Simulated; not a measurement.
**SrMg under changes of volume**

One of the cells (39.848 Å³/atom); the others are scaled copies at fixed shape and fractional positions:

```
Sr Mg
1.0
     4.07018    0.00000    0.00000
    -2.03509    3.52488    0.00000
     0.00000    0.00000   11.10990
Sr Mg
2 2
Direct
  0.33333 0.66667 0.83863
  0.66667 0.33333 0.16137
  0.66667 0.33333 0.59150
  0.33333 0.66667 0.40850
```

The cell comes from a database or a generator and needn't be the stable form of this composition.

* Program: an electronic-structure code
* Functional: PBE
* Potentials or basis: built-in PAW
* Cutoff: 420 eV (not typed: the program's choice for these potentials)
* k mesh: 8 × 8 × 3
* Occupations: fermi-dirac, width 0.05 eV
* Spin: no spin polarisation

```csv
volume (Å³/atom),energy over the lowest point (meV/atom),pressure (GPa),largest force (eV/Å)
37.457,?,?,?
38.254,4.71,0.8,0.069
39.051,1.47,0.5,0.063
39.848,0.00,0.1,0.057
40.645,0.16,-0.2,0.052
41.442,1.80,-0.5,0.047
42.239,4.79,-0.7,0.043
```

Question: What does the run at 37.457 Å³/atom give?

Answer: Energy over the lowest point 9.89 meV/atom; pressure 1.3 GPa; largest force 0.089 eV/Å.

Worked out: A Birch-Murnaghan fit of order 3 (a polynomial in V^(-2/3)) to the other rows has its minimum at 40.16 Å³/atom with B0 = V·E''(V) = 15.8 GPa and B' = 3.6 at fixed shape and positions, which overstates the stiffness. It gives 9.90 meV/atom at 37.457 Å³/atom, against the run's 9.89, and -dE/dV = 1.3 GPa, against 1.3.

Energies are extrapolated to zero smearing.

Run times: 7 timed runs behind this (PBE single point; inputs of 4 atoms) took 6.3 to 10 s of wall time each (median 8.1 s), on 2 threads of Intel Xeon at 2.5 GHz (Skylake/Cascade Lake). Launch command: `dft run input.yaml --threads 2 --pin off --max-ram 5120MiB --backend cpu --events-out ev --progress --plain --runs-dir out`. The hosts were shared, and the program was a development build.
